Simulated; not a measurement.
# MoS2 (R-3m): one cell, many starting occupations (series 2), part 2 of 4

DFT+U has many self-consistent solutions. How far apart do the states of MoS2 (R-3m) lie when only the starting occupations change? Cell and atoms stay fixed.

DFT PBE+U (U = 4 eV, J = 0.9 eV on Mo d), plane waves, PAW.

## Step 4: Random orbitals: single harmonics, first filling

The COD entry's cell or inner coordinates are ideal or old and differ from later refinements, so a difference from it is no clean test against experiment.

File input.yaml:

```yaml
crystal:
  lattice:
    - [1.58550029, 0.91538902, 6.11499825]
    - [-1.58550029, 0.91538902, 6.11499825]
    - [0.0, -3.66155608, 12.2299965]
  atoms:
    - { symbol: Mo, position: [0.0, 0.0, 0.0], spin: 2.0 }
    - { symbol: S, position: [0.75, 0.75, 0.375] }
    - { symbol: S, position: [0.25, 0.25, 0.125] }
    - { symbol: Mo, position: [0.0, 0.0, 0.5], spin: -2.0 }
    - { symbol: S, position: [0.75, 0.75, 0.875] }
    - { symbol: S, position: [0.25, 0.25, 0.625] }
basis:
  ecutwfc: 420
  ecutrho_ratio: 4
kpoints:
  mp_grid: { grid: [7, 7, 4] }
hamiltonian:
  xc: pbe
  hubbard:
    sites:
      - { site: 0, l: d, u: 4.0, j: 0.9, starting_ns: [{ spin: up, occupation_matrix: s0up }, { spin: down, occupation_matrix: s0down }] }
      - { site: 3, l: d, u: 4.0, j: 0.9, starting_ns: [{ spin: up, occupation_matrix: s3up }, { spin: down, occupation_matrix: s3down }] }
    occupation_matrices:
      s0up:
        matrix:
          - [0.97, 0.0, 0.0, 0.0, 0.0]
          - [0.0, 0.02, 0.0, 0.0, 0.0]
          - [0.0, 0.0, 0.97, 0.0, 0.0]
          - [0.0, 0.0, 0.0, 0.02, 0.0]
          - [0.0, 0.0, 0.0, 0.0, 0.02]
      s0down:
        matrix:
          - [0.02, 0.0, 0.0, 0.0, 0.0]
          - [0.0, 0.02, 0.0, 0.0, 0.0]
          - [0.0, 0.0, 0.02, 0.0, 0.0]
          - [0.0, 0.0, 0.0, 0.02, 0.0]
          - [0.0, 0.0, 0.0, 0.0, 0.02]
      s3up:
        matrix:
          - [0.02, 0.0, 0.0, 0.0, 0.0]
          - [0.0, 0.02, 0.0, 0.0, 0.0]
          - [0.0, 0.0, 0.02, 0.0, 0.0]
          - [0.0, 0.0, 0.0, 0.02, 0.0]
          - [0.0, 0.0, 0.0, 0.0, 0.02]
      s3down:
        matrix:
          - [0.97, 0.0, 0.0, 0.0, 0.0]
          - [0.0, 0.02, 0.0, 0.0, 0.0]
          - [0.0, 0.0, 0.97, 0.0, 0.0]
          - [0.0, 0.0, 0.0, 0.02, 0.0]
          - [0.0, 0.0, 0.0, 0.0, 0.02]
    ns_hold: { iters: 12 }
scf:
  occupations: { method: gaussian, width: 0.05 }
  lower_state_search: "off"
  max_iter: 150
output:
  forces: true
  stress: true
  eigenvalues: true
  populations: true
  hubbard: { sites: [{ site: 0, l: d }, { site: 3, l: d }] }
magnetization:
  spin_polarized: true
```

The typed matrices put 0.97 on the chosen orbitals and 0.02 on the others, and are held for 12 cycles.

Run with:

```sh
$ dft run input.yaml --threads 4 --pin off --max-ram 6144MiB --backend cpu --events-out ev --progress --plain --runs-dir out
```

Output:

```text
Warning: RAYON_NUM_THREADS=4 ignored (pool sized by the plan → 4); use --threads N
basis.fft_grid_basis auto: the FFT boxes are laid along the combinations [[1, -1, 0], [0, 1, 0], [-1, -1, 1]] of the cell's own vectors, 3.171, 6.383 and 5.492 Å long. The dense box has 24×45×40 points. Along the cell's own vectors, as sized, it would have 45×45×90, 4.22 times as many. Of the 4 symmetry operations that the crystal satisfies within crystal.symmetry.tolerance (time reversal apart; of a slab, those that keep its plane) the dense box along the cell's own vectors carries 4, and the one as laid loses 2 of those. basis.fft_grid_basis: typed keeps the cell's own vectors: state it where this run's energies or levels are differenced outside the engine with another run's, or held beside a run that keeps those vectors.
Mo: projections on atomic orbitals take those of the free atom [Ar 3d10] 4s2 4p6 4d5 5s1, of charge +0.00 (hamiltonian.pseudopotentials.projection_atoms); the dataset's partial waves leave at most 6.0e-6 of an orbital's norm unspanned inside its sphere
S: projections on atomic orbitals take those of the free atom [Ne] 3s2 3p4, of charge +0.00 (hamiltonian.pseudopotentials.projection_atoms); the dataset's partial waves leave at most 1.6e-7 of an orbital's norm unspanned inside its sphere
Engine: dft, x86_64-unknown-linux-gnu
Pseudopotentials: kind: paw
Pseudopotential: Mo, paw, valence charge 14, recommended cutoff 420 eV (normal), Mo.paw
Pseudopotential: S, paw, valence charge 6, recommended cutoff 420 eV (normal), S.paw
Functional definition: PBE
  parameter kappa = 0.804
  parameter beta = 0.06672455060314922
  exchange = pbe_x(kappa = kappa, mu = beta*pi^2/3)
  correlation = pbe_c(beta = beta)
Crystal: 6 atoms, lattice volume = 106.500 Å³
Basis set: ecut = 420 eV, 2055 PW (Γ), FFT grids on a1−a2, a2, −a1−a2+a3, exchange–correlation on 48×90×80 points (8 copies of the dense FFT grid, shifted against one another)
Bands: 34, of which v1, the nominal top of the filled ones, is band 26 counted from 1 (25 counted from 0)
Symmetry: 4 space group operations
Space group: C2/m (ITA 12), of the structure as read, at distance tolerance 4.7e-5 Å
Magnetic group: BNS 12.63 (UNI 70), of the structure as read, at distance tolerance 4.7e-5 Å
k-points: 60 of 196
Non-local potential: Mo, projectors of the file, l = 0: 3, l = 1: 2, l = 2: 2, l = 3: 1
Non-local potential: S, projectors of the file, l = 0: 2, l = 1: 2, l = 2: 2
PAW form: soft (Blöchl's): semilocal exchange-correlation on the pseudo side does not see the compensation charge
PAW one-centre angular grid: Mo, 590 points (default); XC on 64 Gauss nodes
PAW one-centre angular grid: S, 110 points (default); XC on 64 Gauss nodes
Initial density: superposition of atomic densities (chi_scale 0.1, normalization cell)
Starting moments: Σ|m| = 4 μB on 2 of 6 sites
Starting magnetic order: antiferromagnet; a translation exchanges its spin sublattices: spin-degenerate at every k-point
Initial wavefunctions: pseudopotential atomic-orbital guess
Functional: x = pbe(κ = 0.804, μ = 0.2195149727645171), c = pbe(β = 0.06672455060314922)
SCF iter   1: F=—  HF=-13515.664652 eV  |F-HF|=—  |Δ(HF+E_count)|=         —  Δρ=6.45e-2 (↑6.45e-2 ↓6.45e-2)  dr2=2.07e1  dr2_m=1.40e0  M=0.000 μB ∫|m|=2.652 μB  β_m=0.30  ethr=3.10e-3  ⟨swp⟩=7.0  Hψ=9309  notcnv=0
preconditioner: auto → Kerker (q_TF=auto, 2.421 Å⁻¹)  [metal: Δε(μ)=0.032 eV  Ē_g=9.515 eV  σ=0.050 eV  W_gap=0.34  n_scr=28 (ndim 8)  ℏωp=21.6 eV  f_vac=0.002  D(μ)=1.83/eV (n_scr^D=8)]
spin=Collinear: Kerker preconditioning applied to the charge; magnetization (m = ρ↑ − ρ↓) channel mixes plain (no charge-response kernel on spin).
SCF iter   2: F=—  HF=-13512.503502 eV  |F-HF|=—  |Δ(HF+E_count)|=    3.16e0  Δρ=3.84e-2 (↑3.84e-2 ↓3.84e-2)  dr2=5.46e0  dr2_m=6.14e-1  M=0.000 μB ∫|m|=2.777 μB  β_m=0.30  ethr=3.10e-3  ⟨swp⟩=3.0  Hψ=4459  notcnv=0  defer=126
SCF iter   3: F=—  HF=-13511.571341 eV  |F-HF|=—  |Δ(HF+E_count)|=   9.32e-1  Δρ=1.91e-2 (↑1.91e-2 ↓1.91e-2)  dr2=7.13e-1  dr2_m=2.48e-1  M=0.000 μB ∫|m|=2.836 μB  β_m=0.30  ethr=3.10e-3  ⟨swp⟩=3.0  Hψ=3991  notcnv=0  defer=126
SCF iter   4: F=—  HF=-13511.831356 eV  |F-HF|=—  |Δ(HF+E_count)|=   2.60e-1  Δρ=1.93e-2 (↑1.93e-2 ↓1.93e-2)  dr2=1.52e0  dr2_m=1.65e-1  M=0.000 μB ∫|m|=2.803 μB  β_m=0.30  ethr=1.37e-3  ⟨swp⟩=3.0  Hψ=4519  notcnv=0  defer=117
SCF iter   5: F=—  HF=-13511.595959 eV  |F-HF|=—  |Δ(HF+E_count)|=   2.35e-1  Δρ=9.00e-3 (↑9.00e-3 ↓9.00e-3)  dr2=1.24e-1  dr2_m=6.84e-2  M=0.000 μB ∫|m|=2.825 μB  β_m=1.00  ethr=1.37e-3  ⟨swp⟩=3.0  Hψ=3652  notcnv=0  defer=117
SCF iter   6: F=—  HF=-13511.619547 eV  |F-HF|=—  |Δ(HF+E_count)|=   2.36e-2  Δρ=1.82e-3 (↑1.82e-3 ↓1.82e-3)  dr2=1.09e-2  dr2_m=1.31e-3  M=0.000 μB ∫|m|=2.833 μB  β_m=0.30  ethr=2.39e-4  ⟨swp⟩=3.1  Hψ=4296  notcnv=0  defer=115
SCF iter   7: F=—  HF=-13511.620404 eV  |F-HF|=—  |Δ(HF+E_count)|=   8.56e-4  Δρ=1.40e-3 (↑1.40e-3 ↓1.40e-3)  dr2=1.19e-2  dr2_m=6.25e-4  M=0.000 μB ∫|m|=2.828 μB  β_m=0.30  ethr=2.10e-5  ⟨swp⟩=2.0  Hψ=3729  notcnv=0  defer=115
Mixer restart at iter 7: flushing history
spin-set hold released at iteration 7 (site moments contracting): the magnetisation degrees of freedom join the quasi-Newton model from the next iteration; the mixer history was flushed
SCF iter   8: F=—  HF=-13511.619339 eV  |F-HF|=—  |Δ(HF+E_count)|=   1.06e-3  Δρ=8.36e-4 (↑8.36e-4 ↓8.36e-4)  dr2=1.95e-3  dr2_m=4.32e-4  M=0.000 μB ∫|m|=2.826 μB  β_m=0.53  ethr=2.10e-5  ⟨swp⟩=1.2  Hψ=1946  notcnv=0  defer=115
SCF iter   9: F=—  HF=-13511.619867 eV  |F-HF|=—  |Δ(HF+E_count)|=   5.28e-4  Δρ=3.57e-4 (↑3.57e-4 ↓3.57e-4)  dr2=2.58e-4  dr2_m=9.73e-5  M=0.000 μB ∫|m|=2.819 μB  β_m=0.64  ethr=3.76e-6  ⟨swp⟩=2.5  Hψ=2945  notcnv=0  defer=115
[... 13 lines left out ...]
SCF iter  22: F=—  HF=-13516.462181 eV  |F-HF|=—  |Δ(HF+E_count)|=   1.84e-1  Δρ=2.22e-3 (↑2.22e-3 ↓2.22e-3)  dr2=3.61e-3  dr2_m=4.20e-3  M=0.000 μB ∫|m|=2.499 μB  β_m=0.99  ethr=6.94e-11  ⟨swp⟩=7.1  Hψ=10573  notcnv=0  defer=124
SCF iter  23: F=—  HF=-13516.486888 eV  |F-HF|=—  |Δ(HF+E_count)|=   2.47e-2  Δρ=8.87e-4 (↑8.87e-4 ↓8.87e-4)  dr2=4.11e-4  dr2_m=6.61e-4  M=0.000 μB ∫|m|=2.585 μB  β_m=1.00  ethr=6.94e-11  ⟨swp⟩=6.0  Hψ=9430  notcnv=0  defer=121
SCF iter  24: F=—  HF=-13516.491970 eV  |F-HF|=—  |Δ(HF+E_count)|=   5.08e-3  Δρ=4.08e-4 (↑4.08e-4 ↓4.08e-4)  dr2=1.57e-4  dr2_m=1.31e-4  M=0.000 μB ∫|m|=2.643 μB  β_m=1.00  ethr=6.94e-11  ⟨swp⟩=6.1  Hψ=8411  notcnv=0  defer=121
SCF iter  25: F=—  HF=-13516.493181 eV  |F-HF|=—  |Δ(HF+E_count)|=   1.21e-3  Δρ=2.07e-4 (↑2.07e-4 ↓2.07e-4)  dr2=2.24e-5  dr2_m=3.41e-5  M=0.000 μB ∫|m|=2.663 μB  β_m=1.00  ethr=6.94e-11  ⟨swp⟩=5.3  Hψ=7463  notcnv=0  defer=121
SCF iter  26: F=—  HF=-13516.493637 eV  |F-HF|=—  |Δ(HF+E_count)|=   4.56e-4  Δρ=1.16e-4 (↑1.16e-4 ↓1.16e-4)  dr2=7.55e-6  dr2_m=9.38e-6  M=0.000 μB ∫|m|=2.670 μB  β_m=1.00  ethr=6.94e-11  ⟨swp⟩=5.1  Hψ=6915  notcnv=0  defer=121
SCF iter  27: F=—  HF=-13516.493749 eV  |F-HF|=—  |Δ(HF+E_count)|=   1.12e-4  Δρ=4.25e-5 (↑4.25e-5 ↓4.25e-5)  dr2=1.08e-6  dr2_m=1.31e-6  M=0.000 μB ∫|m|=2.668 μB  β_m=1.00  ethr=6.94e-11  ⟨swp⟩=4.9  Hψ=6197  notcnv=0  defer=121
SCF iter  28: F=—  HF=-13516.493757 eV  |F-HF|=—  |Δ(HF+E_count)|=   7.98e-6  Δρ=1.40e-5 (↑1.40e-5 ↓1.40e-5)  dr2=1.05e-6  dr2_m=9.52e-8  M=0.000 μB ∫|m|=2.665 μB  β_m=1.00  ethr=6.94e-11  ⟨swp⟩=4.0  Hψ=5597  notcnv=0  defer=121
iter 29 did not close the SCF: its close was put off for a magnetic moment that had not settled (scf_convergence_deferred on its scf_iter line)
SCF iter  29: F=-13516.493758 eV  HF=-13516.493758 eV  |F-HF|=2.97e-8  |Δ(HF+E_count)|=   5.96e-7  Δρ=5.41e-6 (↑5.41e-6 ↓5.41e-6)  dr2=5.14e-8  dr2_m=2.08e-8  M=0.000 μB ∫|m|=2.665 μB  β_m=1.00  ethr=6.94e-11  ⟨swp⟩=8.2  Hψ=9856  notcnv=0
SCF iter  30: F=-13516.493758 eV  HF=-13516.493758 eV  |F-HF|=8.08e-9  |Δ(HF+E_count)|=   9.24e-8  Δρ=1.68e-6 (↑1.68e-6 ↓1.68e-6)  dr2=2.27e-8  dr2_m=1.26e-9  M=0.000 μB ∫|m|=2.664 μB  ethr=6.94e-11  ⟨swp⟩=2.0  Hψ=6584  notcnv=0
WARN: hamiltonian.hubbard: on 2 of 4 specified blocks the occupation matrix of this SCF's result fails the test of the specified filling. At site 0 ↑ (sites count from 0 in the list of atoms of the cell that this SCF solves) the least filled combination of the orbitals specified full has occupation 0.534, and the fullest combination of the orbitals specified empty has occupation 0.870; the filling counts as kept where the first is at least 0.75 and exceeds the second by more than 0.25. The same holds at site 3 ↓. The state of this SCF's result may not hold the specified filling, though these bounds can also misjudge a state that does. This warning does not say which state is lower in energy, or whether the specified filling is a self-consistent state at all; see hamiltonian.hubbard.sites[].starting_ns, Limitations, and scf.initial_density.shell_occupations in the input reference
SCF 1 converged in 30 iterations: F = -13516.493758 eV  dr2 = 2.27e-8
SCF converged after 30 iterations
Magnetization: 0.0000 μB (26.0000 up, 26.0000 down)
Absolute magnetization: 2.6645 μB (∫|ρ↑−ρ↓|, with the PAW one-centre terms)
Spin contamination: 1.1978 ħ² per cell (⟨S²⟩ above its minimum at these occupations)
Per-site moments (μB) at R_I (Å): [(0.8923870042364045, 0.9838642515954285), (-0.01744223666064777, 0.9838642515954288), (0.017442236660647797, 0.9838642515954285), (-0.8923870042364045, 0.9838642515954285), (0.017442236660647755, 0.9838642515954285), (-0.01744223666064778, 0.9838642515954285)]
Free energy (F): -13516.493758 eV
Harris-Foulkes:  -13516.493758 eV  (|F-HF|=8.08e-9)
Internal energy: -13516.491551 eV  (E = F + TS)
E sigma→0 (E₀):  -13516.492654 eV
Entropy (-TS):   -0.002207 eV (-0.368 meV/atom)
Fermi energy:    10.908390 eV
--- Per-component energies (eV) ---
  E_band       = -309.921343
  E_kinetic    = 1320.493753
  E_local      = -3962.928000  (includes V_loc(G=0)·N_el)
  E_nonlocal   = 401.334873
  E_hartree    = 1527.759132
  E_xc         = -759.116640
  E_vxc        = -812.728493  (∫ρ·V_xc dr)
  E_hubbard    = 6.384698  (on-site DFT+U / exact-exchange correction)
  E_vhub       = -3.117208  (the Hubbard potential's part of the band-sum identity)
  E_paw        = -8804.539331  (= ΣΔE_a)
  E_vpaw       = -308.484952  (= ΣTr[D̂ρ^β])
  E_aug_tail   = 0.000082  (compensation charges beyond the density's cutoff)
  E_ewald      = -3245.880119
  E_smearing   = -0.002207  (= −TS)
  E_closure    = 0.000000  (closes the sum)
  Σ components = -13516.493758   (vs F -13516.493758, Δ=0.00e0)
--- DFT+U+J on-site energies (Liechtenstein; fll double counting; per corrected site; eV) ---
  site 0 (l=d): U=4.0000  J=0.9000  Tr N=5.1247  E_int=41.514002  E_dc=38.321652  E_U=3.192349
  site 3 (l=d): U=4.0000  J=0.9000  Tr N=5.1247  E_int=41.514002  E_dc=38.321652  E_U=3.192349
--- Specified on-site occupations, and those of the state reported ---
  electrons in the specified blocks: 4.2000 specified, 10.2495 found
  site 3 (l=d) ↓: largest change of an orbital's occupation 0.8505; electrons 2.0000 specified, 3.1875 found; spectral distance 0.8666
  site 0 (l=d) ↑: largest change of an orbital's occupation 0.8505; electrons 2.0000 specified, 3.1875 found; spectral distance 0.8666
  site 3 (l=d) ↑: largest change of an orbital's occupation 0.4798; electrons 0.1000 specified, 1.9372 found; spectral distance 0.8570
  site 0 (l=d) ↓: largest change of an orbital's occupation 0.4798; electrons 0.1000 specified, 1.9372 found; spectral distance 0.8570
--- Forces (eV/Å), atoms counted from 1 ---
  atom   1  Mo     0.00000000     0.00000000     0.00000000
  atom   2  S      0.00000000    -0.12211726     1.29356296
  atom   3  S      0.00000000     0.12211726    -1.29356296
  atom   4  Mo     0.00000000     0.00000000     0.00000000
  atom   5  S      0.00000000    -0.12211726     1.29356296
  atom   6  S      0.00000000     0.12211726    -1.29356296
  max |Σ_I F_I| component: 2.22e-16 eV/Å
--- Stress (GPa, compression-positive) ---
        9.249992       0.000000       0.000000
        0.000000      15.609230      -1.200702
        0.000000      -1.200703      13.530153
  P = ⅓ Tr σ = 12.7965 GPa (127.965 kbar)
--- Band table (eV; the first three rows and the last of 120) ---
  k-point 0 ↑: bands = ["-50.7887", "-50.0448", "-25.1262", "-24.8979", "-24.8687", "-24.2222", "-24.1146", "-23.9879", "-3.9841", "-2.3455", "-2.3145", "-1.3867", "3.8475", "4.2780", "5.8887", "5.9459", "6.6918", "7.0098", "7.1010", "8.3740", "9.1281", "9.3050", "9.4402", "9.6002", "9.7143", "10.1372", "10.9558", "10.9580", "13.0883", "13.6974", "14.6762", "14.7062", "14.7128", "15.4970"]
  k-point 1 ↑: bands = ["-50.7896", "-50.0439", "-25.1083", "-24.8963", "-24.8673", "-24.2306", "-24.1164", "-24.0025", "-3.7297", "-2.4544", "-2.2999", "-1.7744", "4.3277", "4.8201", "5.4345", "6.5161", "6.6321", "6.9065", "7.0976", "8.1991", "8.6120", "8.8066", "9.2075", "9.6496", "9.7090", "10.1127", "10.9835", "11.1810", "13.1824", "13.2945", "14.1483", "14.5211", "14.6228", "15.1211"]
  k-point 2 ↑: bands = ["-50.7905", "-50.0430", "-25.0896", "-24.8947", "-24.8658", "-24.2402", "-24.1181", "-24.0167", "-3.0842", "-3.0479", "-2.1935", "-2.1278", "4.9776", "5.1926", "5.6469", "6.3143", "6.6868", "7.0865", "7.1822", "7.3170", "7.9513", "9.1874", "9.2136", "9.3266", "9.6432", "9.9248", "10.9917", "11.3226", "12.9041", "13.3378", "14.3177", "14.3203", "14.3708", "14.5279"]
  k-point 59 ↓: bands = ["-50.7860", "-50.0401", "-25.0879", "-24.9222", "-24.8866", "-24.2294", "-24.1681", "-24.0085", "-2.6692", "-2.6397", "-2.3995", "-2.3424", "5.2108", "5.2764", "6.0417", "6.3272", "6.3564", "6.5193", "7.1838", "7.2703", "7.8498", "7.8584", "9.0841", "9.1384", "9.8137", "10.6806", "10.9914", "11.2758", "13.2425", "13.3397", "13.9195", "14.0397", "14.6427", "14.6443"]
Occupation matrices written to <dir>
--- Löwdin populations: 6 sites ---
  site symbol       q [e]    m [muB]
     0     Mo     13.6228     1.2598
     1      S      6.0918    -0.0230
     2      S      6.0918     0.0230
     3     Mo     13.6228    -1.2598
     4      S      6.0918     0.0230
     5      S      6.0918    -0.0230
  spilling = 0.007444 (of n_electrons = 52.000000)
--- Occupation matrices: 2 shells (run DFT+U table (all-electron-ortho-atomic); ε = 5.67e-3) ---
  Mo0 d_4D: site group D3d (-3m); on the run's cell C2h (2/m)
  Mo0 d_4D up     Tr n = 3.1875  λ = 0.459 0.483 0.573 0.802 0.870  [x2-y2 0.51 Eg(0.98)/Ag(1.00) | xz 0.71 Eg(1.00)/Bg(1.00) | yz 0.42 Eg(0.65)/Ag(1.00) | z2 0.62 A1g(0.62)/Ag(1.00) | xy 0.71 Eg(1.00)/Bg(1.00)]
  Mo0 d_4D dn     Tr n = 1.9372  λ = 0.249 0.262 0.446 0.480 0.500  [xy 0.84 Eg(1.00)/Bg(1.00) | z2 0.62 A1g(0.62)/Ag(1.00) | x2-y2 0.67 Eg(0.74)/Ag(1.00) | xz 0.84 Eg(1.00)/Bg(1.00) | yz 0.88 Eg(0.89)/Ag(1.00)]
  specified occupation → Mo0 d_4D up: matrix, ‖Δ‖_F = 1.2377, Tr Δ = -1.1875, displaced = 1.2957, d_λ = 0.8666; orbital distance = 1.5835
  specified occupation → Mo0 d_4D dn: matrix, ‖Δ‖_F = 0.8570, Tr Δ = -1.8372, displaced = 0.9186, d_λ = 0.8570; orbital distance = 0.0000
  Mo3 d_4D: site group D3d (-3m); on the run's cell C2h (2/m)
  Mo3 d_4D up     Tr n = 1.9372  λ = 0.249 0.262 0.446 0.480 0.500  [xy 0.84 Eg(1.00)/Bg(1.00) | z2 0.62 A1g(0.62)/Ag(1.00) | x2-y2 0.67 Eg(0.74)/Ag(1.00) | xz 0.84 Eg(1.00)/Bg(1.00) | yz 0.88 Eg(0.89)/Ag(1.00)]
  Mo3 d_4D dn     Tr n = 3.1875  λ = 0.459 0.483 0.573 0.802 0.870  [x2-y2 0.51 Eg(0.98)/Ag(1.00) | xz 0.71 Eg(1.00)/Bg(1.00) | yz 0.42 Eg(0.65)/Ag(1.00) | z2 0.62 A1g(0.62)/Ag(1.00) | xy 0.71 Eg(1.00)/Bg(1.00)]
  specified occupation → Mo3 d_4D up: matrix, ‖Δ‖_F = 0.8570, Tr Δ = -1.8372, displaced = 0.9186, d_λ = 0.8570; orbital distance = 0.0000
  specified occupation → Mo3 d_4D dn: matrix, ‖Δ‖_F = 1.2377, Tr Δ = -1.1875, displaced = 1.2957, d_λ = 0.8666; orbital distance = 1.5835
  Tr n, λ and their labels are of the run-group-symmetrised matrices; stabiliser: 8 of 16 elements of G0×{1,Θ} (closed), max defect 1.2e-15 at τ = 1.2e-3
```

Run time: 8.6 s. Hardware: 4 threads of Intel Xeon 6975P-C (Granite Rapids), shared host; peak memory 0.77 GiB.

Result: no gap, pressure 12.8 GPa, moments in spheres Mo 0.89, -0.89 μB, largest force component 1.29 eV/Å, 4 symmetry operations imposed. The program reports that the typed filling wasn't kept.

How the shells are filled (orbitals counted by the eigenvalues of the occupation matrices):

```csv
shell,channel,electrons,over 0.8,0.2 to 0.8,under 0.2
Mo 4d (atom 1),up,3.19,2,3,0
Mo 4d (atom 1),down,1.94,0,5,0
Mo 4d (atom 4),up,1.94,0,5,0
Mo 4d (atom 4),down,3.19,2,3,0
```

[end of part 2 of 4]
